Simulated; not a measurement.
# CH3Cl3Ge: inputs that go wrong

Aim: try 3 inputs for CH3Cl3Ge as typed, read how each ends, and find what has to change.

Method: the settings change from run to run; program: unnamed code, Gaussian basis.

**1. The molecule**

The structure was relaxed beforehand with PBE0-D4 in a triple-zeta def2 set.

SMILES `Cl[CH2][GeH]([Cl])[Cl]`, 8 atoms, charge 0, spin multiplicity 1.

Atoms are counted from 1 here; the program's logs count them from 0.

Bond lengths: Cl1–C2 1.767 Å, C2–Ge3 1.956 Å, C2–H6 1.090 Å, C2–H7 1.090 Å, Ge3–Cl4 2.137 Å, Ge3–Cl5 2.137 Å, Ge3–H8 1.533 Å. Angles: Cl1–C2–Ge3 111.9°, Cl1–C2–H6 108.6°, Cl1–C2–H7 108.6°, Ge3–C2–H6 109.2°, Ge3–C2–H7 109.3°, H6–C2–H7 109.2°, C2–Ge3–Cl4 108.7°, C2–Ge3–Cl5 108.7°, C2–Ge3–H8 114.0°, Cl4–Ge3–Cl5 108.6°, Cl4–Ge3–H8 108.4°, Cl5–Ge3–H8 108.4°.

**2. Try 1**

Contents of in.yaml:

```yaml
crystal:
  periodic: [false, false, false]
  atoms:
    - {symbol: Cl, position_ang: [2.255315, 0.273632, 0.085950]}
    - {symbol: C, position_ang: [0.739832, -0.450785, 0.634680]}
    - {symbol: D, position_ang: [-0.791731, 0.199604, -0.392697]}
    - {symbol: Cl, position_ang: [-0.480785, -0.263048, -2.455361]}
    - {symbol: Cl, position_ang: [-0.906567, 2.322823, -0.181879]}
    - {symbol: H, position_ang: [0.597363, -0.204072, 1.686969]}
    - {symbol: H, position_ang: [0.812221, -1.533116, 0.526094]}
    - {symbol: H, position_ang: [-2.133549, -0.402138, 0.040345]}
basis:
  gaussian: {orbitals: "6-31G*"}
hamiltonian: {xc: {name: PBE}, dispersion: d3bjatm, pseudopotentials: {relativity: none}}
output: {forces: true}
```

On the command line:

```console
$ dft run in.yaml --threads 4 --pin off --events-out ev --progress --plain --max-ram 10444MiB
```

The log of the run:

```text
Error: YAML parse error: error: line 6 column 16: `D` is not an element symbol (H … Og, case-exact)
 --> <input>:6:16
  |
4 |     - {symbol: Cl, position_ang: [2.255315, 0.273632, 0.085950]}
5 |     - {symbol: C, position_ang: [0.739832, -0.450785, 0.634680]}
6 |     - {symbol: D, position_ang: [-0.791731, 0.199604, -0.392697]}
  |                ^ `D` is not an element symbol (H … Og, case-exact)
7 |     - {symbol: Cl, position_ang: [-0.480785, -0.263048, -2.455361]}
8 |     - {symbol: Cl, position_ang: [-0.906567, 2.322823, -0.181879]}
  |
```

It took 0.05 s on 4 threads of Arm Neoverse V2, shared host.

Diagnosis: Refused before any calculation. An element symbol is wrong. To mend it, correct the symbol.

**3. Try 2**

Contents of in.yaml:

```yaml
crystal:
  periodic: [false, false, false]
  atoms:
    - {symbol: Cl, position_ang: [1.353189, 0.191543, 0.060165]}
    - {symbol: C, position_ang: [0.517882, -0.315550, 0.380808]}
    - {symbol: Ge, position_ang: [-0.554212, 0.139723, -0.235618]}
    - {symbol: Cl, position_ang: [-0.288471, -0.157829, -1.473217]}
    - {symbol: Cl, position_ang: [-0.634597, 1.393694, -0.127315]}
    - {symbol: H, position_ang: [0.358418, -0.142850, 1.012181]}
    - {symbol: H, position_ang: [0.568555, -1.073181, 0.368266]}
    - {symbol: H, position_ang: [-1.493484, -0.281497, 0.028242]}
basis:
  gaussian: {orbitals: def2-mTZVPP}
hamiltonian: {xc: {name: wB97X-V}}
accuracy: high
```

Same command.

The log of the run, cut to the lines that bear on the results:

```text
Functional definition: wB97X-V
  name "wB97X-V"
  cite "Mardirossian & Head-Gordon, Phys. Chem. Chem. Phys. 16, 9904 (2014) doi:10.1039/C3CP54374A"
  cite "Becke, J. Chem. Phys. 107, 8554 (1997) doi:10.1063/1.475007"
  cite "Vydrov & Van Voorhis, J. Chem. Phys. 133, 244103 (2010) doi:10.1063/1.3521275"
[...]
      + integral(e_c_pw_opposite_spin*poly(b97_u_opposite, cos0, cos1)) + vv10(b, c)
2890 factors; integrals over basis functions are off by at most 4.4e-9 eV
364 factors; integrals over basis functions are off by at most 2.6e-9 eV
[...]
mean field -95037.49344612 eV, -3492.5634654181 hartree, gradient 6.4e-8 eV, S^2 0.000000; 0 other end points of the search recorded, 0 dependent functions left out
reference -95037.49344598 eV, -3492.5634654132 hartree; 46, 46 occupied and 105, 105 virtual orbitals, 2890 factors
Total energy: -95037.49344598 eV, -3492.5634654132 hartree
```

Run time: 26 s. Hardware: 4 threads of Arm Neoverse V2, shared host; peak memory 1.1 GiB.

**Diagnosis.** It ended without an error, which proves nothing about the input. The geometry is squeezed well below its size. The shortest distance is 0.67 Å (C2–H6), against 1.09 Å in the relaxed molecule. Its energy is no property of the relaxed molecule. To mend it, use the relaxed coordinates.

**4. Try 3**

Contents of in.yaml:

```yaml
crystal:
  periodic: [false, false, false]
  atoms:
    - {symbol: Cl, position_ang: [2.255315, 0.273632, 0.085950]}
    - {symbol: C, position_ang: [0.739832, -0.450785, 0.634680]}
    - {symbol: Ge, position_ang: [-0.791731, 0.199604, -0.392697]}
    - {symbol: Cl, position_ang: [-0.480785, -0.263048, -2.455361]}
    - {symbol: Cl, position_ang: [-0.906567, 2.322823, -0.181879]}
    - {symbol: H, position_ang: [0.597363, -0.204072, 1.686969]}
    - {symbol: H, position_ang: [0.812221, -1.533116, 0.526094]}
    - {symbol: H, position_ang: [-2.133549, -0.402138, 0.040345]}
basis:
  gaussian: {orbitals: "6-31G*"}
magnetization: {spin_polarized: true, initial_magnetization: 1}
hamiltonian: {xc: {name: SPW92}}
output: {forces: true}
```

The command is unchanged.

The log of the run:

```text
Error: a molecule whose nuclei and cores have a total charge of 92 cannot have a net charge of 0 together with 1 unpaired electrons
```

Wall time 0.05 s (4 threads of Arm Neoverse V2, shared host).

Diagnosis: The program refused the input. The number of unpaired electrons doesn't fit the electron count. Cure: make charge and initial_magnetization agree: an even electron count takes an even number of unpaired electrons.

**5. How the tries ended**

| try | level | ended | cause | time |
| --- | --- | --- | --- | --- |
| 1 | PBE/6-31G* | refused | an element symbol is wrong | 0.05 s |
| 2 | wB97X-V/def2-mTZVPP | converged | the geometry is squeezed well below its size | 26 s |
| 3 | SPW92/6-31G* | refused | the number of unpaired electrons doesn't fit the electron count | 0.05 s |

In words: 2 refused, 1 converged. A refusal costs next to no computing time. The dangerous case is the input that converges on a wrong geometry, charge, spin, basis or grid: often only a look at the input shows it.
